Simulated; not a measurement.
# Al3H3OS: single points with varied inputs, part 2 of 2

Gaussian basis; the settings change from run to run. Earlier steps stand in the parts before.

## (6) SVWN5/aug-cc-pVDZ

This run has multiplicity 3, restricted open-shell orbitals, atoms shaken by 0.08 Å, density fitting with cc-pVTZ-jkfit, the search for lower states set to off.

The input, in.yaml:

```yaml
crystal:
  periodic: [false, false, false]
  atoms:
    - {symbol: O, position_ang: [0.164284, 2.994221, 0.880929]}
    - {symbol: Al, position_ang: [0.469479, 2.020390, -0.538097]}
    - {symbol: Al, position_ang: [-0.199937, -0.544725, -0.198654]}
    - {symbol: Al, position_ang: [-0.748963, -2.825803, -0.402664]}
    - {symbol: S, position_ang: [1.041461, -2.159375, 0.633921]}
    - {symbol: H, position_ang: [-0.399747, 2.647010, 1.758339]}
    - {symbol: H, position_ang: [1.264968, 2.636050, -1.636413]}
    - {symbol: H, position_ang: [-1.539026, -4.472744, -0.488918]}
basis:
  gaussian: {orbitals: aug-cc-pVDZ, fitting: {mean_field: cc-pVTZ-jkfit}}
magnetization: {spin_polarized: false, initial_magnetization: 2}
hamiltonian: {xc: {name: SVWN5}}
scf: {lower_state_search: off}
```

Launch:

```
> dft run in.yaml --threads 2 --pin off --events-out ev --progress --plain --max-ram 4352MiB
```

The log of the run, shortened:

```text
Functional definition: SVWN5
  name "SVWN5"
  cite "Dirac, Proc. Camb. Phil. Soc. 26, 376 (1930) doi:10.1017/S0305004100016108"
  cite "Slater, Phys. Rev. 81, 385 (1951) doi:10.1103/PhysRev.81.385"
  cite "Vosko, Wilk & Nusair, Can. J. Phys. 58, 1200 (1980) doi:10.1139/p80-159"
[...]
653 factors; integrals over basis functions are off by at most 2.9e-1 eV
[...]
mean field -32584.69821773 eV, -1197.4655727998 hartree, gradient 5.1e-6 eV, S^2 2.000000; 0 other end points of the search recorded, 0 dependent functions left out
reference -32584.69831096 eV, -1197.4655762259 hartree; 34, 32 occupied and 124, 126 virtual orbitals, 653 factors
Total energy: -32584.69831096 eV, -1197.4655762259 hartree
Checks for a lower state left out: stability, starts, cluster_reference, orbital_swaps, neighbouring_geometries, increment
```

Wall time 2.2 s (2 threads of Arm Neoverse V1, shared host).

## (7) SVWN5/def2-TZVPP

This run has charge -1, multiplicity 2, atoms shaken by 0.15 Å, relativity set to none.

The input, in.yaml:

```yaml
crystal:
  periodic: [false, false, false]
  atoms:
    - {symbol: O, position_ang: [0.430705, 2.949577, 0.747085]}
    - {symbol: Al, position_ang: [0.413592, 2.101404, -0.217766]}
    - {symbol: Al, position_ang: [0.170756, -0.647796, -0.374492]}
    - {symbol: Al, position_ang: [-0.582631, -3.067385, -0.287823]}
    - {symbol: S, position_ang: [1.262405, -2.397978, 0.644476]}
    - {symbol: H, position_ang: [-0.234447, 2.807061, 1.702923]}
    - {symbol: H, position_ang: [0.876828, 2.767415, -1.573953]}
    - {symbol: H, position_ang: [-1.341156, -4.593242, -0.583332]}
basis:
  gaussian: {orbitals: def2-TZVPP}
total_charge: -1
magnetization: {spin_polarized: true, initial_magnetization: 1}
hamiltonian: {xc: {name: SVWN5}, pseudopotentials: {relativity: none}}
output: {forces: true}
```

The command is unchanged.

The log of the run, shortened:

```text
Functional definition: SVWN5
  name "SVWN5"
  cite "Dirac, Proc. Camb. Phil. Soc. 26, 376 (1930) doi:10.1017/S0305004100016108"
  cite "Slater, Phys. Rev. 81, 385 (1951) doi:10.1103/PhysRev.81.385"
  cite "Vosko, Wilk & Nusair, Can. J. Phys. 58, 1200 (1980) doi:10.1139/p80-159"
[...]
1419 factors; their error is unknown
[...]
mean field -32584.17519368 eV, -1197.4463520205 hartree, gradient 4.0e-5 eV, S^2 0.752271; 6 other end points of the search recorded, 0 dependent functions left out
[...]
reference -32584.17524146 eV, -1197.4463537763 hartree; 34, 33 occupied and 207, 208 virtual orbitals, 1419 factors
Total energy: -32584.17524146 eV, -1197.4463537763 hartree
Atom 0 at     0.430705     2.949577     0.747085 Å, force    -2.580292    22.899107    30.874830 eV/Å
Atom 1 at     0.413592     2.101404    -0.217766 Å, force    -0.262258   -24.567025   -27.075381 eV/Å
Atom 2 at     0.170756    -0.647796    -0.374492 Å, force    -0.414458     0.268231    -0.225448 eV/Å
Atom 3 at    -0.582631    -3.067385    -0.287823 Å, force    -0.825207     0.386205    -0.595605 eV/Å
Atom 4 at     1.262405    -2.397978     0.644476 Å, force     0.607166    -0.468616     0.518955 eV/Å
Atom 5 at    -0.234447     2.807061     1.702923 Å, force     2.646826     0.715558    -3.179304 eV/Å
Atom 6 at     0.876828     2.767415    -1.573953 Å, force     0.162880     0.122145    -0.657832 eV/Å
Atom 7 at    -1.341156    -4.593242    -0.583332 Å, force     0.665342     0.644395     0.339785 eV/Å
Dipole moment:    -0.019732     0.235466     0.387390 e Å
```

Wall time 10 s (2 threads of Arm Neoverse V1, shared host); peak memory 0.49 GiB.

Largest force 38.526 eV/Å, ⟨S²⟩ 0.752.

## (8) RPBE/def2-SVPD

Set apart from the defaults: atoms shaken by 0.03 Å, a point charge of -1.00 e beside it.

The input, in.yaml:

```yaml
crystal:
  periodic: [false, false, false]
  atoms:
    - {symbol: O, position_ang: [0.081690, 2.863937, 0.860381]}
    - {symbol: Al, position_ang: [0.467289, 1.886202, -0.356790]}
    - {symbol: Al, position_ang: [-0.186215, -0.615638, -0.348006]}
    - {symbol: Al, position_ang: [-0.790305, -2.940618, -0.379785]}
    - {symbol: S, position_ang: [1.018684, -2.226488, 0.644067]}
    - {symbol: H, position_ang: [-0.305061, 2.635766, 1.732663]}
    - {symbol: H, position_ang: [1.177106, 2.636139, -1.686235]}
    - {symbol: H, position_ang: [-1.373102, -4.429891, -0.422400]}
basis:
  gaussian: {orbitals: def2-SVPD, point_charges: [{charge: -1.00, position_ang: [5.185, -0.969, -0.361]}]}
hamiltonian: {xc: {name: RPBE}}
```

Same command.

The log of the run:

```text
Functional definition: RPBE
  name "RPBE"
  cite "Hammer, Hansen & Nørskov, Phys. Rev. B 59, 7413 (1999) doi:10.1103/PhysRevB.59.7413"
  cite "Perdew, Burke & Ernzerhof, Phys. Rev. Lett. 77, 3865 (1996) doi:10.1103/PhysRevLett.77.3865"
  parameter kappa = 0.804
  parameter beta = 0.06672455060314922
  exchange = rpbe_x(kappa = kappa, mu = beta*pi^2/3)
  correlation = pbe_c(beta = beta)
1334 factors; their error is unknown
mean field evaluation 1: about -32700.8978 eV, gradient 6.9e1 eV
mean field evaluation 2: about -32583.6545 eV, gradient 1.9e2 eV
mean field evaluation 4: about -32709.1957 eV, gradient 2.0e1 eV
mean field evaluation 8: about -32710.7556 eV, gradient 5.3e-1 eV
mean field evaluation 16: about -32710.6676 eV, gradient 7.4e-4 eV
mean field -32710.66762468 eV, -1202.0948631203 hartree, gradient 2.6e-5 eV, S^2 0.000000; 0 other end points of the search recorded, 0 dependent functions left out
reference -32710.66769160 eV, -1202.0948655794 hartree; 33, 33 occupied and 113, 113 virtual orbitals, 1334 factors
Total energy: -32710.66769160 eV, -1202.0948655794 hartree
```

Run time: 2.9 s. Hardware: 2 threads of Arm Neoverse V1, shared host.

## (9) revPBE0/cc-pVTZ-DK

Set apart from the defaults: a grid of angular degree 23, finite nuclei, D4 dispersion.

The input, in.yaml:

```yaml
crystal:
  periodic: [false, false, false]
  atoms:
    - {symbol: O, position_ang: [0.084242, 2.912472, 0.883029]}
    - {symbol: Al, position_ang: [0.460761, 1.914388, -0.438496]}
    - {symbol: Al, position_ang: [-0.124237, -0.605363, -0.364018]}
    - {symbol: Al, position_ang: [-0.811504, -2.915795, -0.368175]}
    - {symbol: S, position_ang: [1.030583, -2.234423, 0.640144]}
    - {symbol: H, position_ang: [-0.296028, 2.604967, 1.703723]}
    - {symbol: H, position_ang: [1.121587, 2.659852, -1.670672]}
    - {symbol: H, position_ang: [-1.373304, -4.393197, -0.441437]}
basis:
  gaussian: {orbitals: cc-pVTZ-DK, final_grid: {core_spheres: 8, valence_spheres: 7, degree: 23}, nuclear_model: gaussian}
hamiltonian: {xc: {name: revPBE0}, dispersion: d4}
```

The command is unchanged.

The log of the run, shortened:

```text
Functional definition: revPBE0
  name "revPBE0"
  cite "Zhang & Yang, Phys. Rev. Lett. 80, 890 (1998) doi:10.1103/PhysRevLett.80.890"
  cite "Adamo & Barone, J. Chem. Phys. 110, 6158 (1999) doi:10.1063/1.478522"
  cite "Perdew, Burke & Ernzerhof, Phys. Rev. Lett. 77, 3865 (1996) doi:10.1103/PhysRevLett.77.3865"
[...]
1494 factors; their error is unknown
[...]
mean field -32786.74463993 eV, -1204.8906418636 hartree, gradient 2.0e-5 eV, S^2 0.000000; 0 other end points of the search recorded, 0 dependent functions left out
reference -32786.74469488 eV, -1204.8906438832 hartree; 33, 33 occupied and 175, 175 virtual orbitals, 1494 factors
Total energy: -32787.19062720 eV, -1204.9070315938 hartree
Relativity: scalar
```

Run time: 3.5 s. Hardware: 2 threads of Arm Neoverse V1, shared host; peak memory 0.41 GiB.

## (10) B3LYP5/aug-cc-pVDZ

Set apart from the defaults: a grid of angular degree 23, the search for lower states set to light.

in.yaml: that of step 9 with these lines changed.

```diff
@@ -12,3 +12,5 @@
 basis:
-  gaussian: {orbitals: cc-pVTZ-DK, final_grid: {core_spheres: 8, valence_spheres: 7, degree: 23}, nuclear_model: gaussian}
-hamiltonian: {xc: {name: revPBE0}, dispersion: d4}
+  gaussian: {orbitals: aug-cc-pVDZ, final_grid: {core_spheres: 8, valence_spheres: 7, degree: 23}}
+hamiltonian: {xc: {name: B3LYP5}}
+scf: {lower_state_search: light}
+output: {forces: true}
```

Same command.

The log of the run, shortened:

```text
Functional definition: B3LYP5
  name "B3LYP5"
  cite "Stephens, Devlin, Chabalowski & Frisch, J. Phys. Chem. 98, 11623 (1994) doi:10.1021/j100096a001"
  cite "Becke, Phys. Rev. A 38, 3098 (1988) doi:10.1103/PhysRevA.38.3098"
  cite "Lee, Yang & Parr, Phys. Rev. B 37, 785 (1988) doi:10.1103/PhysRevB.37.785"
  cite "Vosko, Wilk & Nusair, Can. J. Phys. 58, 1200 (1980) doi:10.1139/p80-159"
[...]
1567 factors; integrals over basis functions are off by at most 7.0e-4 eV
[...]
mean field -32720.22484277 eV, -1202.4460844070 hartree, gradient 3.5e-5 eV, S^2 0.000000; 0 other end points of the search recorded, 0 dependent functions left out
[...]
reference -32720.22519764 eV, -1202.4460974479 hartree; 33, 33 occupied and 125, 125 virtual orbitals, 1567 factors
Total energy: -32720.22519764 eV, -1202.4460974479 hartree
Atom 0 at     0.084242     2.912472     0.883029 Å, force    -0.121881     0.616363     0.543064 eV/Å
Atom 1 at     0.460761     1.914388    -0.438496 Å, force     0.218857    -0.569533    -0.761090 eV/Å
Atom 2 at    -0.124237    -0.605363    -0.364018 Å, force    -0.218670     0.474338    -0.214073 eV/Å
Atom 3 at    -0.811504    -2.915795    -0.368175 Å, force    -0.463377    -0.267395    -0.236496 eV/Å
Atom 4 at     1.030583    -2.234423     0.640144 Å, force     0.683266    -0.217768     0.457756 eV/Å
Atom 5 at    -0.296028     2.604967     1.703723 Å, force    -0.103926    -0.035758     0.237710 eV/Å
Atom 6 at     1.121587     2.659852    -1.670672 Å, force     0.016990     0.044350    -0.027394 eV/Å
Atom 7 at    -1.373304    -4.393197    -0.441437 Å, force    -0.011259    -0.044597     0.000522 eV/Å
Dipole moment:    -0.357178     0.021882    -0.082699 e Å
```

Wall time 6 s (2 threads of Arm Neoverse V1, shared host); peak memory 0.44 GiB.

Largest force 0.975 eV/Å, dipole 1.76 D.

## (11) The runs in one table

```tsv
level	charge	multiplicity	geometry	functions	energy (eV)	time
B3LYP5/def2-TZVP	1	2	relaxed	197	-32714.462	42 s
revPBE0/cc-pVTZ-DK	1	2	relaxed	208	-32779.656	9.5 s
wB97M-V/def2-SVP	0	1	scaled	101	-32708.950	9 s
r2SCAN50/def2-TZVPP	0	1	scaled	241	-32713.455	50 s
SVWN5/aug-cc-pVDZ	0	3	shaken	158	-32584.698	2.2 s
SVWN5/def2-TZVPP	-1	2	shaken	241	-32584.175	10 s
RPBE/def2-SVPD	0	1	shaken, point charge	146	-32710.668	2.9 s
revPBE0/cc-pVTZ-DK	0	1	relaxed	208	-32787.191	3.5 s
B3LYP5/aug-cc-pVDZ	0	1	relaxed	158	-32720.225	6 s
```

## (12) Summary of results

The summary covers parts 1 to 2.

| quantity | value |
| --- | --- |
| runs | 9 |
| quickest | SVWN5/aug-cc-pVDZ, 2.2 s |
| slowest | r2SCAN50/def2-TZVPP, 50 s |
| spread of total energies, same state and geometry | 67.0 eV |

In words: Run time spans a factor of 22, from SVWN5/aug-cc-pVDZ to r2SCAN50/def2-TZVPP. The jobs differ in tasks and options as well as level. Some of these runs are scalar-relativistic and others not, which shifts the totals of all-electron atoms past neon by eV; core potentials, where a basis has them, take the core out of the total altogether. At the PBE0-D4/def2-TZVP geometry and in the same state, runs without warnings or point charges leave forces up to 0.98 eV/Å (B3LYP5/aug-cc-pVDZ), against 6.6 eV/Å where the atoms were moved.
